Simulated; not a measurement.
# RbBr: the potential curve near its minimum, part 2 of 2

Wanted for RbBr: the potential curve near its minimum.

Gaussian bases. The steps go on from the part before.

### 22 Bond length 2.6444 Å, r2SCAN-D4/def2-QZVPP

The input, input.yaml:

```yaml
crystal:
  periodic: [false, false, false]
  atoms:
    - { symbol: Br, position_ang: [0.0, 0.0, 0.0] }
    - { symbol: Rb, position_ang: [0.0, 0.0, 2.6444] }
basis:
  gaussian: { orbitals: def2-QZVPP.json }
hamiltonian:
  xc: r2scan
  dispersion: d4
```

On the command line:

```console
dft run input.yaml --threads 2 --pin off --max-ram 5120MiB --backend cpu --events-out ev --progress --plain --runs-dir out
```

The log of the run, shortened:

```text
Warning: RAYON_NUM_THREADS=2 ignored (pool sized by the plan → 2); use --threads N
[...]
Functional definition: r2SCAN
[...]
816 factors; their error is unknown
[...]
mean field -70705.33621423 eV, -2598.3731800749 hartree, gradient 5.9e-6 eV, S^2 0.000000; 0 other end points of the search recorded, 0 dependent functions left out
reference -70705.33623518 eV, -2598.3731808445 hartree; 22, 22 occupied and 130, 130 virtual orbitals, 816 factors
Total energy: -70705.33987054 eV, -2598.3733144415 hartree
```

It took 3.7 s on 2 threads of Arm Neoverse V1, shared host; peak memory 0.2 GiB.

### 23 Bond length 2.7646 Å, r2SCAN-D4/def2-QZVPP

Changes to input.yaml since step 22:

```diff
@@ -4,3 +4,3 @@
     - { symbol: Br, position_ang: [0.0, 0.0, 0.0] }
-    - { symbol: Rb, position_ang: [0.0, 0.0, 2.6444] }
+    - { symbol: Rb, position_ang: [0.0, 0.0, 2.7646] }
 basis:
```

On the command line:

```console
dft run input.yaml --threads 2 --pin off --max-ram 5120MiB --backend cpu --events-out ev --progress --plain --runs-dir out
```

The log of the run, shortened:

```text
Warning: RAYON_NUM_THREADS=2 ignored (pool sized by the plan → 2); use --threads N
[...]
[... 1 set-up line as earlier in the session ...]
[...]
816 factors; their error is unknown
[...]
mean field -70705.59182784 eV, -2598.3825737017 hartree, gradient 5.7e-6 eV, S^2 0.000000; 0 other end points of the search recorded, 0 dependent functions left out
reference -70705.59184945 eV, -2598.3825744958 hartree; 22, 22 occupied and 130, 130 virtual orbitals, 816 factors
Total energy: -70705.59548136 eV, -2598.3827079659 hartree
```

Run time: 3.5 s. Hardware: 2 threads of Arm Neoverse V1, shared host; peak memory 0.2 GiB.

### 24 Bond length 2.8698 Å, r2SCAN-D4/def2-QZVPP

Changes to input.yaml since step 23:

```diff
@@ -4,3 +4,3 @@
     - { symbol: Br, position_ang: [0.0, 0.0, 0.0] }
-    - { symbol: Rb, position_ang: [0.0, 0.0, 2.7646] }
+    - { symbol: Rb, position_ang: [0.0, 0.0, 2.8698] }
 basis:
```

On the command line:

```console
dft run input.yaml --threads 2 --pin off --max-ram 5120MiB --backend cpu --events-out ev --progress --plain --runs-dir out
```

The log of the run, shortened:

```text
Warning: RAYON_NUM_THREADS=2 ignored (pool sized by the plan → 2); use --threads N
[...]
[... 1 set-up line as earlier in the session ...]
[...]
816 factors; their error is unknown
[...]
mean field -70705.70753049 eV, -2598.3868256955 hartree, gradient 9.5e-6 eV, S^2 0.000000; 0 other end points of the search recorded, 0 dependent functions left out
reference -70705.70755279 eV, -2598.3868265152 hartree; 22, 22 occupied and 130, 130 virtual orbitals, 816 factors
Total energy: -70705.71118187 eV, -2598.3869598812 hartree
```

It took 3.5 s on 2 threads of Arm Neoverse V1, shared host; peak memory 0.2 GiB.

### 25 Bond length 2.9449 Å, r2SCAN-D4/def2-QZVPP

Changes to input.yaml since step 24:

```diff
@@ -4,3 +4,3 @@
     - { symbol: Br, position_ang: [0.0, 0.0, 0.0] }
-    - { symbol: Rb, position_ang: [0.0, 0.0, 2.8698] }
+    - { symbol: Rb, position_ang: [0.0, 0.0, 2.9449] }
 basis:
```

On the command line:

```console
dft run input.yaml --threads 2 --pin off --max-ram 5120MiB --backend cpu --events-out ev --progress --plain --runs-dir out
```

The log of the run, shortened:

```text
Warning: RAYON_NUM_THREADS=2 ignored (pool sized by the plan → 2); use --threads N
[...]
[... 1 set-up line as earlier in the session ...]
[...]
816 factors; their error is unknown
[...]
mean field -70705.74532895 eV, -2598.3882147633 hartree, gradient 3.2e-5 eV, S^2 0.000000; 0 other end points of the search recorded, 0 dependent functions left out
reference -70705.74535184 eV, -2598.3882156045 hartree; 22, 22 occupied and 130, 130 virtual orbitals, 816 factors
Total energy: -70705.74897968 eV, -2598.3883489251 hartree
```

Wall time 3.1 s (2 threads of Arm Neoverse V1, shared host); peak memory 0.2 GiB.

### 26 Bond length 3.005 Å, r2SCAN-D4/def2-QZVPP

Changes to input.yaml since step 25:

```diff
@@ -4,3 +4,3 @@
     - { symbol: Br, position_ang: [0.0, 0.0, 0.0] }
-    - { symbol: Rb, position_ang: [0.0, 0.0, 2.9449] }
+    - { symbol: Rb, position_ang: [0.0, 0.0, 3.005] }
 basis:
```

On the command line:

```console
dft run input.yaml --threads 2 --pin off --max-ram 5120MiB --backend cpu --events-out ev --progress --plain --runs-dir out
```

The log of the run, shortened:

```text
Warning: RAYON_NUM_THREADS=2 ignored (pool sized by the plan → 2); use --threads N
[...]
[... 1 set-up line as earlier in the session ...]
[...]
816 factors; their error is unknown
[...]
mean field -70705.75491464 eV, -2598.3885670309 hartree, gradient 7.5e-5 eV, S^2 0.000000; 0 other end points of the search recorded, 0 dependent functions left out
reference -70705.75493804 eV, -2598.3885678911 hartree; 22, 22 occupied and 130, 130 virtual orbitals, 816 factors
Total energy: -70705.75856597 eV, -2598.3887012150 hartree
```

It took 3.5 s on 2 threads of Arm Neoverse V1, shared host; peak memory 0.2 GiB.

### 27 Bond length 3.0801 Å, r2SCAN-D4/def2-QZVPP

Changes to input.yaml since step 26:

```diff
@@ -4,3 +4,3 @@
     - { symbol: Br, position_ang: [0.0, 0.0, 0.0] }
-    - { symbol: Rb, position_ang: [0.0, 0.0, 3.005] }
+    - { symbol: Rb, position_ang: [0.0, 0.0, 3.0801] }
 basis:
```

On the command line:

```console
dft run input.yaml --threads 2 --pin off --max-ram 5120MiB --backend cpu --events-out ev --progress --plain --runs-dir out
```

The log of the run, shortened:

```text
Warning: RAYON_NUM_THREADS=2 ignored (pool sized by the plan → 2); use --threads N
[...]
[... 1 set-up line as earlier in the session ...]
[...]
816 factors; their error is unknown
[...]
mean field -70705.74646925 eV, -2598.3882566685 hartree, gradient 9.2e-6 eV, S^2 0.000000; 0 other end points of the search recorded, 0 dependent functions left out
reference -70705.74649337 eV, -2598.3882575549 hartree; 22, 22 occupied and 130, 130 virtual orbitals, 816 factors
Total energy: -70705.75012383 eV, -2598.3883909722 hartree
```

Wall time 3.5 s (2 threads of Arm Neoverse V1, shared host); peak memory 0.2 GiB.

### 28 Bond length 3.1703 Å, r2SCAN-D4/def2-QZVPP

Changes to input.yaml since step 27:

```diff
@@ -4,3 +4,3 @@
     - { symbol: Br, position_ang: [0.0, 0.0, 0.0] }
-    - { symbol: Rb, position_ang: [0.0, 0.0, 3.0801] }
+    - { symbol: Rb, position_ang: [0.0, 0.0, 3.1703] }
 basis:
```

On the command line:

```console
dft run input.yaml --threads 2 --pin off --max-ram 5120MiB --backend cpu --events-out ev --progress --plain --runs-dir out
```

The log of the run, shortened:

```text
Warning: RAYON_NUM_THREADS=2 ignored (pool sized by the plan → 2); use --threads N
[...]
[... 1 set-up line as earlier in the session ...]
[...]
816 factors; their error is unknown
[...]
mean field -70705.71307678 eV, -2598.3870295179 hartree, gradient 1.2e-5 eV, S^2 0.000000; 0 other end points of the search recorded, 0 dependent functions left out
reference -70705.71310185 eV, -2598.3870304392 hartree; 22, 22 occupied and 130, 130 virtual orbitals, 816 factors
Total energy: -70705.71674156 eV, -2598.3871641962 hartree
```

Wall time 3.5 s (2 threads of Arm Neoverse V1, shared host); peak memory 0.2 GiB.

### 29 Bond length 3.2754 Å, r2SCAN-D4/def2-QZVPP

Changes to input.yaml since step 28:

```diff
@@ -4,3 +4,3 @@
     - { symbol: Br, position_ang: [0.0, 0.0, 0.0] }
-    - { symbol: Rb, position_ang: [0.0, 0.0, 3.1703] }
+    - { symbol: Rb, position_ang: [0.0, 0.0, 3.2754] }
 basis:
```

On the command line:

```console
dft run input.yaml --threads 2 --pin off --max-ram 5120MiB --backend cpu --events-out ev --progress --plain --runs-dir out
```

The log of the run, shortened:

```text
Warning: RAYON_NUM_THREADS=2 ignored (pool sized by the plan → 2); use --threads N
[...]
[... 1 set-up line as earlier in the session ...]
[...]
816 factors; their error is unknown
[...]
mean field -70705.65092673 eV, -2598.3847455459 hartree, gradient 1.3e-5 eV, S^2 0.000000; 0 other end points of the search recorded, 0 dependent functions left out
reference -70705.65095304 eV, -2598.3847465128 hartree; 22, 22 occupied and 130, 130 virtual orbitals, 816 factors
Total energy: -70705.65461901 eV, -2598.3848812347 hartree
```

It took 3.6 s on 2 threads of Arm Neoverse V1, shared host; peak memory 0.19 GiB.

### 30 Bond length 3.4257 Å, r2SCAN-D4/def2-QZVPP

Changes to input.yaml since step 29:

```diff
@@ -4,3 +4,3 @@
     - { symbol: Br, position_ang: [0.0, 0.0, 0.0] }
-    - { symbol: Rb, position_ang: [0.0, 0.0, 3.2754] }
+    - { symbol: Rb, position_ang: [0.0, 0.0, 3.4257] }
 basis:
```

On the command line:

```console
dft run input.yaml --threads 2 --pin off --max-ram 5120MiB --backend cpu --events-out ev --progress --plain --runs-dir out
```

The log of the run, shortened:

```text
Warning: RAYON_NUM_THREADS=2 ignored (pool sized by the plan → 2); use --threads N
[...]
[... 1 set-up line as earlier in the session ...]
[...]
816 factors; their error is unknown
[...]
mean field -70705.53380207 eV, -2598.3804412938 hartree, gradient 1.6e-5 eV, S^2 0.000000; 0 other end points of the search recorded, 0 dependent functions left out
reference -70705.53383038 eV, -2598.3804423344 hartree; 22, 22 occupied and 130, 130 virtual orbitals, 816 factors
Total energy: -70705.53759348 eV, -2598.3805806258 hartree
```

Run time: 3.6 s. Hardware: 2 threads of Arm Neoverse V1, shared host; peak memory 0.19 GiB.

### 31 Bond length 2.6444 Å, B3LYP-D4/def2-QZVPP

The input, input.yaml:

```yaml
crystal:
  periodic: [false, false, false]
  atoms:
    - { symbol: Br, position_ang: [0.0, 0.0, 0.0] }
    - { symbol: Rb, position_ang: [0.0, 0.0, 2.6444] }
basis:
  gaussian: { orbitals: def2-QZVPP.json }
hamiltonian:
  xc: { name: B3LYP }
  dispersion: d4
```

On the command line:

```console
dft run input.yaml --threads 2 --pin off --max-ram 5120MiB --backend cpu --events-out ev --progress --plain --runs-dir out
```

The log of the run, shortened:

```text
Warning: RAYON_NUM_THREADS=2 ignored (pool sized by the plan → 2); use --threads N
[...]
Functional definition: B3LYP
[...]
889 factors; their error is unknown
[...]
mean field -70706.50576366 eV, -2598.4161602235 hartree, gradient 7.5e-5 eV, S^2 0.000000; 0 other end points of the search recorded, 0 dependent functions left out
reference -70706.50599346 eV, -2598.4161686685 hartree; 22, 22 occupied and 130, 130 virtual orbitals, 889 factors
Total energy: -70706.54505658 eV, -2598.4176042116 hartree
```

Wall time 2.7 s (2 threads of Arm Neoverse V1, shared host); peak memory 0.3 GiB.

### 32 Bond length 2.7646 Å, B3LYP-D4/def2-QZVPP

Changes to input.yaml since step 31:

```diff
@@ -4,3 +4,3 @@
     - { symbol: Br, position_ang: [0.0, 0.0, 0.0] }
-    - { symbol: Rb, position_ang: [0.0, 0.0, 2.6444] }
+    - { symbol: Rb, position_ang: [0.0, 0.0, 2.7646] }
 basis:
```

On the command line:

```console
dft run input.yaml --threads 2 --pin off --max-ram 5120MiB --backend cpu --events-out ev --progress --plain --runs-dir out
```

The log of the run, shortened:

```text
Warning: RAYON_NUM_THREADS=2 ignored (pool sized by the plan → 2); use --threads N
[...]
[... 1 set-up line as earlier in the session ...]
[...]
889 factors; their error is unknown
[...]
mean field -70706.76795462 eV, -2598.4257955635 hartree, gradient 7.5e-5 eV, S^2 0.000000; 0 other end points of the search recorded, 0 dependent functions left out
reference -70706.76819019 eV, -2598.4258042205 hartree; 22, 22 occupied and 130, 130 virtual orbitals, 889 factors
Total energy: -70706.80710601 eV, -2598.4272343505 hartree
```

Wall time 2.6 s (2 threads of Arm Neoverse V1, shared host); peak memory 0.29 GiB.

### 33 Bond length 2.8698 Å, B3LYP-D4/def2-QZVPP

Changes to input.yaml since step 32:

```diff
@@ -4,3 +4,3 @@
     - { symbol: Br, position_ang: [0.0, 0.0, 0.0] }
-    - { symbol: Rb, position_ang: [0.0, 0.0, 2.7646] }
+    - { symbol: Rb, position_ang: [0.0, 0.0, 2.8698] }
 basis:
```

On the command line:

```console
dft run input.yaml --threads 2 --pin off --max-ram 5120MiB --backend cpu --events-out ev --progress --plain --runs-dir out
```

The log of the run, shortened:

```text
Warning: RAYON_NUM_THREADS=2 ignored (pool sized by the plan → 2); use --threads N
[...]
[... 1 set-up line as earlier in the session ...]
[...]
889 factors; their error is unknown
[...]
mean field -70706.88937142 eV, -2598.4302575487 hartree, gradient 5.2e-5 eV, S^2 0.000000; 0 other end points of the search recorded, 0 dependent functions left out
reference -70706.88961214 eV, -2598.4302663949 hartree; 22, 22 occupied and 130, 130 virtual orbitals, 889 factors
Total energy: -70706.92837298 eV, -2598.4316908295 hartree
```

Run time: 2.7 s. Hardware: 2 threads of Arm Neoverse V1, shared host; peak memory 0.29 GiB.

### 34 Bond length 2.9449 Å, B3LYP-D4/def2-QZVPP

Changes to input.yaml since step 33:

```diff
@@ -4,3 +4,3 @@
     - { symbol: Br, position_ang: [0.0, 0.0, 0.0] }
-    - { symbol: Rb, position_ang: [0.0, 0.0, 2.8698] }
+    - { symbol: Rb, position_ang: [0.0, 0.0, 2.9449] }
 basis:
```

On the command line:

```console
dft run input.yaml --threads 2 --pin off --max-ram 5120MiB --backend cpu --events-out ev --progress --plain --runs-dir out
```

The log of the run, shortened:

```text
Warning: RAYON_NUM_THREADS=2 ignored (pool sized by the plan → 2); use --threads N
[...]
[... 1 set-up line as earlier in the session ...]
[...]
889 factors; their error is unknown
[...]
mean field -70706.93116208 eV, -2598.4317933271 hartree, gradient 3.8e-5 eV, S^2 0.000000; 0 other end points of the search recorded, 0 dependent functions left out
reference -70706.93140651 eV, -2598.4318023098 hartree; 22, 22 occupied and 130, 130 virtual orbitals, 889 factors
Total energy: -70706.97004588 eV, -2598.4332222806 hartree
```

Wall time 2.7 s (2 threads of Arm Neoverse V1, shared host); peak memory 0.3 GiB.

### 35 Bond length 3.005 Å, B3LYP-D4/def2-QZVPP

Changes to input.yaml since step 34:

```diff
@@ -4,3 +4,3 @@
     - { symbol: Br, position_ang: [0.0, 0.0, 0.0] }
-    - { symbol: Rb, position_ang: [0.0, 0.0, 2.9449] }
+    - { symbol: Rb, position_ang: [0.0, 0.0, 3.005] }
 basis:
```

On the command line:

```console
dft run input.yaml --threads 2 --pin off --max-ram 5120MiB --backend cpu --events-out ev --progress --plain --runs-dir out
```

The log of the run, shortened:

```text
Warning: RAYON_NUM_THREADS=2 ignored (pool sized by the plan → 2); use --threads N
[...]
[... 1 set-up line as earlier in the session ...]
[...]
889 factors; their error is unknown
[...]
mean field -70706.94386320 eV, -2598.4322600845 hartree, gradient 4.6e-5 eV, S^2 0.000000; 0 other end points of the search recorded, 0 dependent functions left out
reference -70706.94411068 eV, -2598.4322691795 hartree; 22, 22 occupied and 130, 130 virtual orbitals, 889 factors
Total energy: -70706.98265101 eV, -2598.4336855104 hartree
```

Run time: 2.7 s. Hardware: 2 threads of Arm Neoverse V1, shared host; peak memory 0.29 GiB.

### 36 Bond length 3.0801 Å, B3LYP-D4/def2-QZVPP

Changes to input.yaml since step 35:

```diff
@@ -4,3 +4,3 @@
     - { symbol: Br, position_ang: [0.0, 0.0, 0.0] }
-    - { symbol: Rb, position_ang: [0.0, 0.0, 3.005] }
+    - { symbol: Rb, position_ang: [0.0, 0.0, 3.0801] }
 basis:
```

On the command line:

```console
dft run input.yaml --threads 2 --pin off --max-ram 5120MiB --backend cpu --events-out ev --progress --plain --runs-dir out
```

The log of the run, shortened:

```text
Warning: RAYON_NUM_THREADS=2 ignored (pool sized by the plan → 2); use --threads N
[...]
[... 1 set-up line as earlier in the session ...]
[...]
889 factors; their error is unknown
[...]
mean field -70706.93916554 eV, -2598.4320874488 hartree, gradient 7.5e-5 eV, S^2 0.000000; 0 other end points of the search recorded, 0 dependent functions left out
reference -70706.93941690 eV, -2598.4320966862 hartree; 22, 22 occupied and 130, 130 virtual orbitals, 889 factors
Total energy: -70706.97784037 eV, -2598.4335087227 hartree
```

Wall time 2.7 s (2 threads of Arm Neoverse V1, shared host); peak memory 0.29 GiB.

### 37 Bond length 3.1703 Å, B3LYP-D4/def2-QZVPP

Changes to input.yaml since step 36:

```diff
@@ -4,3 +4,3 @@
     - { symbol: Br, position_ang: [0.0, 0.0, 0.0] }
-    - { symbol: Rb, position_ang: [0.0, 0.0, 3.0801] }
+    - { symbol: Rb, position_ang: [0.0, 0.0, 3.1703] }
 basis:
```

On the command line:

```console
dft run input.yaml --threads 2 --pin off --max-ram 5120MiB --backend cpu --events-out ev --progress --plain --runs-dir out
```

The log of the run, shortened:

```text
Warning: RAYON_NUM_THREADS=2 ignored (pool sized by the plan → 2); use --threads N
[...]
[... 1 set-up line as earlier in the session ...]
[...]
889 factors; their error is unknown
[...]
mean field -70706.91007792 eV, -2598.4310184986 hartree, gradient 1.1e-5 eV, S^2 0.000000; 0 other end points of the search recorded, 0 dependent functions left out
reference -70706.91033394 eV, -2598.4310279072 hartree; 22, 22 occupied and 130, 130 virtual orbitals, 889 factors
Total energy: -70706.94865094 eV, -2598.4324360310 hartree
```

Wall time 2.7 s (2 threads of Arm Neoverse V1, shared host); peak memory 0.29 GiB.

### 38 Bond length 3.2754 Å, B3LYP-D4/def2-QZVPP

Changes to input.yaml since step 37:

```diff
@@ -4,3 +4,3 @@
     - { symbol: Br, position_ang: [0.0, 0.0, 0.0] }
-    - { symbol: Rb, position_ang: [0.0, 0.0, 3.1703] }
+    - { symbol: Rb, position_ang: [0.0, 0.0, 3.2754] }
 basis:
```

On the command line:

```console
dft run input.yaml --threads 2 --pin off --max-ram 5120MiB --backend cpu --events-out ev --progress --plain --runs-dir out
```

The log of the run, shortened:

```text
Warning: RAYON_NUM_THREADS=2 ignored (pool sized by the plan → 2); use --threads N
[...]
[... 1 set-up line as earlier in the session ...]
[...]
889 factors; their error is unknown
[...]
mean field -70706.85261436 eV, -2598.4289067518 hartree, gradient 1.3e-5 eV, S^2 0.000000; 0 other end points of the search recorded, 0 dependent functions left out
reference -70706.85287575 eV, -2598.4289163577 hartree; 22, 22 occupied and 130, 130 virtual orbitals, 889 factors
Total energy: -70706.89117998 eV, -2598.4303240122 hartree
```

It took 2.6 s on 2 threads of Arm Neoverse V1, shared host; peak memory 0.29 GiB.

### 39 Bond length 3.4257 Å, B3LYP-D4/def2-QZVPP

Changes to input.yaml since step 38:

```diff
@@ -4,3 +4,3 @@
     - { symbol: Br, position_ang: [0.0, 0.0, 0.0] }
-    - { symbol: Rb, position_ang: [0.0, 0.0, 3.2754] }
+    - { symbol: Rb, position_ang: [0.0, 0.0, 3.4257] }
 basis:
```

On the command line:

```console
dft run input.yaml --threads 2 --pin off --max-ram 5120MiB --backend cpu --events-out ev --progress --plain --runs-dir out
```

The log of the run, shortened:

```text
Warning: RAYON_NUM_THREADS=2 ignored (pool sized by the plan → 2); use --threads N
[...]
[... 1 set-up line as earlier in the session ...]
[...]
889 factors; their error is unknown
[...]
mean field -70706.74157666 eV, -2598.4248261914 hartree, gradient 1.6e-5 eV, S^2 0.000000; 0 other end points of the search recorded, 0 dependent functions left out
reference -70706.74184542 eV, -2598.4248360682 hartree; 22, 22 occupied and 130, 130 virtual orbitals, 889 factors
Total energy: -70706.78062899 eV, -2598.4262613382 hartree
```

Wall time 2.6 s (2 threads of Arm Neoverse V1, shared host); peak memory 0.29 GiB.

### 40 The levels compared

```
             level  Br1–Rb2 (Å)  rotational constants (MHz)  dipole (D)  CPU time
PBE0-D4/def2-TZVPP       3.0050                      1368.3       11.25      12 s
```

Constants are for the commonest isotopes at the equilibrium geometry; times are CPU times of the relaxations.

### 41 All points

Energy above each level's lowest point, in eV:

```
bond length (Å)  PBE0-D4/def2-QZVPP  PBE-D4/def2-QZVPP  r2SCAN-D4/def2-QZVPP  B3LYP-D4/def2-QZVPP
         2.6444              0.3846             0.3907                0.4187               0.4376
         2.7646              0.1434             0.1494                0.1631               0.1755
         2.8698              0.0376             0.0416                0.0474               0.0543
         2.9449              0.0056             0.0076                0.0096               0.0126
          3.005              0.0000             0.0000                0.0000               0.0000
         3.0801              0.0127             0.0100                0.0084               0.0048
         3.1703              0.0502             0.0441                0.0418               0.0340
         3.2754              0.1160             0.1059                0.1039               0.0915
         3.4257              0.2367             0.2208                0.2210               0.2020
```

From a polynomial through each level's points:

```
               level  re (Å)  ωe (cm⁻¹)  CPU time of the points
  PBE0-D4/def2-QZVPP  2.9967        163                    39 s
   PBE-D4/def2-QZVPP  3.0052        160                    27 s
r2SCAN-D4/def2-QZVPP  3.0120        162                    59 s
 B3LYP-D4/def2-QZVPP  3.0246        159                    46 s
```

### 42 Summary of results

The summary covers parts 1 to 2.

| quantity | value |
| --- | --- |
| Br1–Rb2 at PBE0-D4/def2-TZVPP | 3.005 Å |
| re, B3LYP-D4/def2-QZVPP | 3.0246 Å |
| ωe, B3LYP-D4/def2-QZVPP | 159 cm⁻¹ |

In words: A measured dipole moment of BrRb is 10.86 D (Liu, Meijer, Perez-Rios, Phys. Chem. Chem. Phys. 22 (2020) 24191); the calculated 11.25 D misses it by +3.6 %. That is PBE0-D4/def2-TZVPP. The minimum moves by 0.028 Å and the harmonic frequency by 4 cm⁻¹ across the levels. Heavy atoms carry effective core potentials in def2 sets, and spin-orbit coupling is left out.
